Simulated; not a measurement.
# Li7Sb: a closer look at a trial structure, part 2 of 2

Aim: for this structure of Li7Sb, see whether it has a gap, which orbitals make up the states near it and how charge is shared, tighten the relaxation and test it by its phonons.

DFT PBE, scalar-relativistic, plane waves, PAW. Earlier steps stand in the parts before.

## (6) Phonons on a q mesh

Contents of input.yaml:

```yaml
crystal:
  lattice:
    - [6.0453571271, 3.0e-09, 0.0]
    - [-3.0226785661, 5.2354328455, 0.0]
    - [0.0, 0.0, 4.7509229307]
  atoms:
    - { symbol: Li, position: [1.0049561434, 0.5024780717, 0.0] }
    - { symbol: Li, position: [0.4975219283, -0.0049561434, 0.0] }
    - { symbol: Li, position: [0.4975219283, 0.5024780717, 0.0] }
    - { symbol: Li, position: [0.1593921409, 0.8406078591, 0.5] }
    - { symbol: Li, position: [0.1593921409, 0.3187842818, 0.5] }
    - { symbol: Li, position: [0.6812157182, 0.8406078591, 0.5] }
    - { symbol: Li, position: [0.6666666667, 0.3333333333, 0.5] }
    - { symbol: Sb, position: [0.0, 0.0, 0.0] }
basis:
  ecutwfc: 420
kpoints:
  mp_grid: { grid: [9, 9, 8] }
hamiltonian:
  xc: pbe
scf:
  occupations: { method: fermi_dirac, width: 0.15 }
output:
  eigenvalues: true
phonons:
  method: dfpt
  eigenvectors: true
  qmesh: [1, 1, 2]
  temperatures: { t_max: 1000, t_step: 100 }
  qpath:
    path:
      - [[0.0, 0.0, 0.0], [0.5, 0.0, 0.0], [0.33333333, 0.33333333, 0.0], [0.0, 0.0, 0.0], [0.0, 0.0, 0.5], [0.5, 0.0, 0.5], [0.33333333, 0.33333333, 0.5], [0.0, 0.0, 0.5]]
      - [[0.5, 0.0, 0.5], [0.5, 0.0, 0.0]]
      - [[0.33333333, 0.33333333, 0.5], [0.33333333, 0.33333333, 0.0]]
    npoints: 8
```

Run with:

```
dft run input.yaml --threads 1 --pin off --max-ram 2560MiB --backend cpu --events-out ev --progress --plain --runs-dir out
```

The log of the run:

```text
Warning: RAYON_NUM_THREADS=1 ignored (pool sized by the plan → 1); use --threads N
band count auto-derived: 27 (N_el = 36.0; filled up to band 18; 26 by the electrons, moments and atoms)
Engine: dft, x86_64-unknown-linux-gnu
Pseudopotentials: kind: paw
Pseudopotential: Li, paw, valence charge 3, recommended cutoff 420 eV (normal), Li.paw
Pseudopotential: Sb, paw, valence charge 15, recommended cutoff 420 eV (normal), Sb.paw
Functional definition: PBE
  parameter kappa = 0.804
  parameter beta = 0.06672455060314922
  exchange = pbe_x(kappa = kappa, mu = beta*pi^2/3)
  correlation = pbe_c(beta = beta)
Crystal: 8 atoms, lattice volume = 150.367 Å³
Basis set: ecut = 420 eV, 2925 PW (Γ), exchange–correlation on 90×90×64 points (8 copies of the dense FFT grid, shifted against one another)
Bands: 27, of which v1, the nominal top of the filled ones, is band 18 counted from 1 (17 counted from 0)
Symmetry: 12 space group operations
k-points: 60 of 648 (time reversal used)
Non-local potential: Li, projectors of the file, l = 0: 3, l = 1: 2, l = 2: 1
Non-local potential: Sb, projectors of the file, l = 0: 2, l = 1: 2, l = 2: 2, l = 3: 2
PAW form: soft (Blöchl's): semilocal exchange-correlation on the pseudo side does not see the compensation charge
PAW one-centre angular grid: Li, 110 points (default); XC on 64 Gauss nodes
PAW one-centre angular grid: Sb, 590 points (default); XC on 64 Gauss nodes
Initial density: superposition of atomic densities (neutral atoms: chi_scale 0, normalization atom), corrected by the library's trained network
Initial wavefunctions: pseudopotential atomic-orbital guess
Functional: x = pbe(κ = 0.804, μ = 0.2195149727645171), c = pbe(β = 0.06672455060314922)
SCF iter   1: F=—  HF=-7919.420345 eV  |F-HF|=—  |Δ(HF+E_count)|=         —  Δρ=1.31e-3  dr2=6.94e-3  ethr=1.77e-3  ⟨swp⟩=9.6  Hψ=9263  notcnv=0
preconditioner: auto → Kerker (q_TF=auto, 2.150 Å⁻¹)  [metal: Δε(μ)=0.004 eV  Ē_g=6.324 eV  σ=0.150 eV  W_gap=0.01  n_scr=26 (ndim 8)  ℏωp=10.5 eV  f_vac=0.000  D(μ)=2.49/eV (n_scr^D=8)]
SCF iter   2: F=—  HF=-7919.419168 eV  |F-HF|=—  |Δ(HF+E_count)|=   1.18e-3  Δρ=8.85e-4  dr2=2.87e-3  ethr=1.93e-5  ⟨swp⟩=1.5  Hψ=2135  notcnv=0
SCF iter   3: F=—  HF=-7919.418900 eV  |F-HF|=—  |Δ(HF+E_count)|=   2.68e-4  Δρ=3.52e-4  dr2=4.66e-4  ethr=7.98e-6  ⟨swp⟩=2.2  Hψ=2294  notcnv=0
SCF iter   4: F=—  HF=-7919.418766 eV  |F-HF|=—  |Δ(HF+E_count)|=   1.34e-4  Δρ=1.16e-4  dr2=5.13e-5  ethr=1.29e-6  ⟨swp⟩=2.6  Hψ=2294  notcnv=0
SCF iter   5: F=—  HF=-7919.418752 eV  |F-HF|=—  |Δ(HF+E_count)|=   1.33e-5  Δρ=2.75e-5  dr2=3.40e-6  ethr=1.43e-7  ⟨swp⟩=2.0  Hψ=2233  notcnv=0
SCF iter   6: F=—  HF=-7919.418758 eV  |F-HF|=—  |Δ(HF+E_count)|=   5.85e-6  Δρ=1.02e-5  dr2=3.97e-7  ethr=9.45e-9  ⟨swp⟩=2.0  Hψ=1927  notcnv=0
SCF iter   7: F=—  HF=-7919.418758 eV  |F-HF|=—  |Δ(HF+E_count)|=   1.33e-7  Δρ=2.77e-6  dr2=2.53e-8  ethr=1.10e-9  ⟨swp⟩=2.2  Hψ=2034  notcnv=0
SCF iter   8: F=—  HF=-7919.418758 eV  |F-HF|=—  |Δ(HF+E_count)|=   8.78e-9  Δρ=4.20e-7  dr2=4.39e-10  ethr=7.03e-11  ⟨swp⟩=2.0  Hψ=2259  notcnv=0
SCF iter   9: F=—  HF=-7919.418758 eV  |F-HF|=—  |Δ(HF+E_count)|=  3.27e-11  Δρ=1.92e-7  dr2=1.34e-10  ethr=1.22e-12  ⟨swp⟩=2.0  Hψ=2650  notcnv=0
SCF iter  10: F=-7919.418758 eV  HF=-7919.418758 eV  |F-HF|=9.09e-13  |Δ(HF+E_count)|=  4.27e-11  Δρ=2.92e-8  dr2=1.95e-12  ethr=1.00e-12  ⟨swp⟩=4.6  Hψ=6874  notcnv=0
SCF 1 converged in 10 iterations: F = -7919.418758 eV  dr2 = 1.95e-12
phonons: the bands overlap, so this run is a metal and interpolates without the dipole-dipole term. If the crystal is really an insulator or semiconductor, its LO-TO splitting is missing
NSCF: frozen V_eff on 60 k-points
NSCF: frozen V_eff on 205 k-points
DFPT response loops at q = (0, 0, 0) (fractional): preconditioner auto → Kerker (q_TF=auto, 2.150 Å⁻¹) (partly filled bands, converged f_vac=0.000); β = 1.00, the filter's whole step (`scf.mixing.beta` (0.50) is not read by the response loops under this deck's `scf.mixing.preconditioner`; to damp them name `kerker` or `kerker_dos`, under which they read `scf.mixing.beta`, and type it under 1.00, their step now; both keys bind the ground state too); Broyden in place of MSR1
NSCF: frozen V_eff on 410 k-points
DFPT response loops at q = (0, 0, -0.5) (fractional): mixed as the last ones told, above
```

Wall time 12 min (1 thread of Intel Xeon Platinum 8259CL at 2.50GHz (Skylake/Cascade Lake), shared host).

It was stopped at the time limit.

## (7) Linear response at Γ

Changes to input.yaml since step 6:

```diff
@@ -27,9 +27 @@
   eigenvectors: true
-  qmesh: [1, 1, 2]
-  temperatures: { t_max: 1000, t_step: 100 }
-  qpath:
-    path:
-      - [[0.0, 0.0, 0.0], [0.5, 0.0, 0.0], [0.33333333, 0.33333333, 0.0], [0.0, 0.0, 0.0], [0.0, 0.0, 0.5], [0.5, 0.0, 0.5], [0.33333333, 0.33333333, 0.5], [0.0, 0.0, 0.5]]
-      - [[0.5, 0.0, 0.5], [0.5, 0.0, 0.0]]
-      - [[0.33333333, 0.33333333, 0.5], [0.33333333, 0.33333333, 0.0]]
-    npoints: 8
```

Run with:

```
dft run input.yaml --threads 1 --pin off --max-ram 2560MiB --backend cpu --events-out ev --progress --plain --runs-dir out
```

The log of the run:

```text
Warning: RAYON_NUM_THREADS=1 ignored (pool sized by the plan → 1); use --threads N
band count auto-derived: 27 (N_el = 36.0; filled up to band 18; 26 by the electrons, moments and atoms)
zone centre: on kpoints.mp_grid the ground state, and the responses unless they are solved on pairs of k-points, stand on 205 of the mesh's 648 k-points, reduced under 2 symmetry operations, with k and −k counted as one. Each operation leaves every solved displacement unchanged or reverses it
[... 9 set-up lines as earlier in the session ...]
Crystal: 8 atoms, lattice volume = 150.367 Å³
Basis set: ecut = 420 eV, 2925 PW (Γ), exchange–correlation on 90×90×64 points (8 copies of the dense FFT grid, shifted against one another)
Bands: 27, of which v1, the nominal top of the filled ones, is band 18 counted from 1 (17 counted from 0)
[... 1 set-up line as earlier in the session ...]
k-points: 205 of 648 (irreducible under 2 space group operations, time reversal used)
[... 8 set-up lines as earlier in the session ...]
SCF iter   1: F=—  HF=-7919.420403 eV  |F-HF|=—  |Δ(HF+E_count)|=         —  Δρ=1.32e-3  dr2=7.00e-3  ethr=1.77e-3  ⟨swp⟩=9.5  Hψ=31697  notcnv=0
preconditioner: auto → Kerker (q_TF=auto, 2.150 Å⁻¹)  [metal: Δε(μ)=0.004 eV  Ē_g=6.324 eV  σ=0.150 eV  W_gap=0.01  n_scr=26 (ndim 8)  ℏωp=10.5 eV  f_vac=0.000  D(μ)=2.49/eV (n_scr^D=8)]
SCF iter   2: F=—  HF=-7919.419171 eV  |F-HF|=—  |Δ(HF+E_count)|=   1.23e-3  Δρ=8.86e-4  dr2=2.87e-3  ethr=1.94e-5  ⟨swp⟩=1.4  Hψ=7288  notcnv=0
SCF iter   3: F=—  HF=-7919.418911 eV  |F-HF|=—  |Δ(HF+E_count)|=   2.61e-4  Δρ=3.60e-4  dr2=4.94e-4  ethr=7.96e-6  ⟨swp⟩=2.1  Hψ=7848  notcnv=0
SCF iter   4: F=—  HF=-7919.418771 eV  |F-HF|=—  |Δ(HF+E_count)|=   1.40e-4  Δρ=1.19e-4  dr2=5.50e-5  ethr=1.37e-6  ⟨swp⟩=2.5  Hψ=7824  notcnv=0
SCF iter   5: F=—  HF=-7919.418757 eV  |F-HF|=—  |Δ(HF+E_count)|=   1.36e-5  Δρ=2.77e-5  dr2=3.47e-6  ethr=1.53e-7  ⟨swp⟩=2.0  Hψ=7647  notcnv=0
SCF iter   6: F=—  HF=-7919.418758 eV  |F-HF|=—  |Δ(HF+E_count)|=   9.96e-7  Δρ=1.02e-5  dr2=3.94e-7  ethr=9.64e-9  ⟨swp⟩=2.0  Hψ=6647  notcnv=0
SCF iter   7: F=—  HF=-7919.418758 eV  |F-HF|=—  |Δ(HF+E_count)|=   1.31e-7  Δρ=2.95e-6  dr2=2.93e-8  ethr=1.09e-9  ⟨swp⟩=2.4  Hψ=7197  notcnv=0
SCF iter   8: F=—  HF=-7919.418758 eV  |F-HF|=—  |Δ(HF+E_count)|=   1.03e-8  Δρ=4.52e-7  dr2=5.02e-10  ethr=8.13e-11  ⟨swp⟩=2.0  Hψ=7696  notcnv=0
SCF iter   9: F=—  HF=-7919.418758 eV  |F-HF|=—  |Δ(HF+E_count)|=  8.55e-11  Δρ=1.85e-7  dr2=1.23e-10  ethr=1.40e-12  ⟨swp⟩=2.0  Hψ=8169  notcnv=0
SCF iter  10: F=-7919.418758 eV  HF=-7919.418758 eV  |F-HF|=0.00e0  |Δ(HF+E_count)|=  3.27e-11  Δρ=3.56e-8  dr2=2.75e-12  ethr=1.00e-12  ⟨swp⟩=4.8  Hψ=22861  notcnv=0
SCF 1 converged in 10 iterations: F = -7919.418758 eV  dr2 = 2.75e-12
DFPT response loops at Γ: preconditioner auto → Kerker (q_TF=auto, 2.150 Å⁻¹) (partly filled bands, converged f_vac=0.000); β = 1.00, the filter's whole step (`scf.mixing.beta` (0.50) is not read by the response loops under this deck's `scf.mixing.preconditioner`; to damp them name `kerker` or `kerker_dos`, under which they read `scf.mixing.beta`, and type it under 1.00, their step now; both keys bind the ground state too); Broyden in place of MSR1
the run's response loops start from zero, take more passes and end by a threshold: the memory limit or budget leaves too little room for the subspace of the ground state's own states beside the solves, or none could be made (phonons.method)
Step cancelled. What follows is not a result of the run: it is the report of the last solve that finished, which converged after 10 SCF iterations.
Free energy (F): -7919.418758 eV
Harris-Foulkes:  -7919.418758 eV  (|F-HF|=0.00e0)
Internal energy: -7919.229198 eV  (E = F + TS)
E sigma→0 (E₀):  -7919.323978 eV
Entropy (-TS):   -0.189560 eV (-23.695 meV/atom)
Fermi energy:    3.424174 eV
--- Per-component energies (eV) ---
  E_band       = -853.939167
  E_kinetic    = 358.679702
  E_local      = -3041.927498  (includes V_loc(G=0)·N_el)
  E_nonlocal   = 130.515872
  E_hartree    = 1237.404281
  E_xc         = -211.248023
  E_vxc        = -190.163703  (∫ρ·V_xc dr)
  E_paw        = -4723.963342  (= ΣΔE_a)
  E_vpaw       = -585.852178  (= ΣTr[D̂ρ^β])
  E_aug_tail   = 0.000112  (compensation charges beyond the density's cutoff)
  E_ewald      = -1668.690303
  E_smearing   = -0.189560  (= −TS)
  E_closure    = 0.000000  (closes the sum)
  Σ components = -7919.418758   (vs F -7919.418758, Δ=0.00e0)
--- Band table (eV; the first three rows and the last of 205) ---
  k-point 0: bands = ["-43.2821", "-43.2101", "-43.1999", "-43.1999", "-43.0936", "-43.0823", "-43.0823", "-25.2088", "-25.2088", "-25.1882", "-25.1882", "-25.1855", "-5.8492", "0.8204", "0.8204", "1.1990", "1.4055", "3.2727", "3.7810", "3.7810", "5.2175", "5.8947", "7.8149", "7.8149", "8.3590", "8.8329", "8.8329"]
  k-point 1: bands = ["-43.2820", "-43.2102", "-43.1999", "-43.1999", "-43.0936", "-43.0823", "-43.0823", "-25.2088", "-25.2088", "-25.1882", "-25.1882", "-25.1853", "-5.8201", "0.8250", "0.8542", "0.8542", "1.5344", "3.3564", "3.7841", "3.7841", "5.3536", "5.7601", "7.4997", "7.4997", "7.9022", "7.9022", "8.1635"]
  k-point 2: bands = ["-43.2817", "-43.2102", "-43.1998", "-43.1998", "-43.0939", "-43.0823", "-43.0823", "-25.2088", "-25.2088", "-25.1883", "-25.1883", "-25.1849", "-5.7464", "0.2049", "0.9406", "0.9406", "1.7909", "3.4765", "3.7865", "3.7865", "4.5336", "6.7010", "6.9197", "6.9197", "7.1827", "7.1827", "7.8382"]
  k-point 204: bands = ["-43.2812", "-43.2074", "-43.2026", "-43.1997", "-43.0919", "-43.0847", "-43.0824", "-25.2089", "-25.2089", "-25.1883", "-25.1883", "-25.1843", "-5.6103", "-0.1147", "0.4253", "0.9786", "1.8705", "2.8616", "3.2894", "3.9839", "4.8867", "6.6842", "7.0659", "7.6587", "8.1893", "9.1047", "9.3783"]
End of that report.
Error: SIGTERM received: cancelled by the caller after 1 completed zone-centre DFPT responses
```

Wall time 3.9 min (1 thread of Intel Xeon Platinum 8259CL at 2.50GHz (Skylake/Cascade Lake), shared host).

It was stopped at the time limit.

## (8) What came out

This closing draws on all 2 parts.

| quantity | value |
| --- | --- |
| gap | none (metal) |
| states at the Fermi level | 2.41 per eV per cell |

There is no gap at this level. These runs have no spin-orbit coupling; with Sb it would split and shift bands.
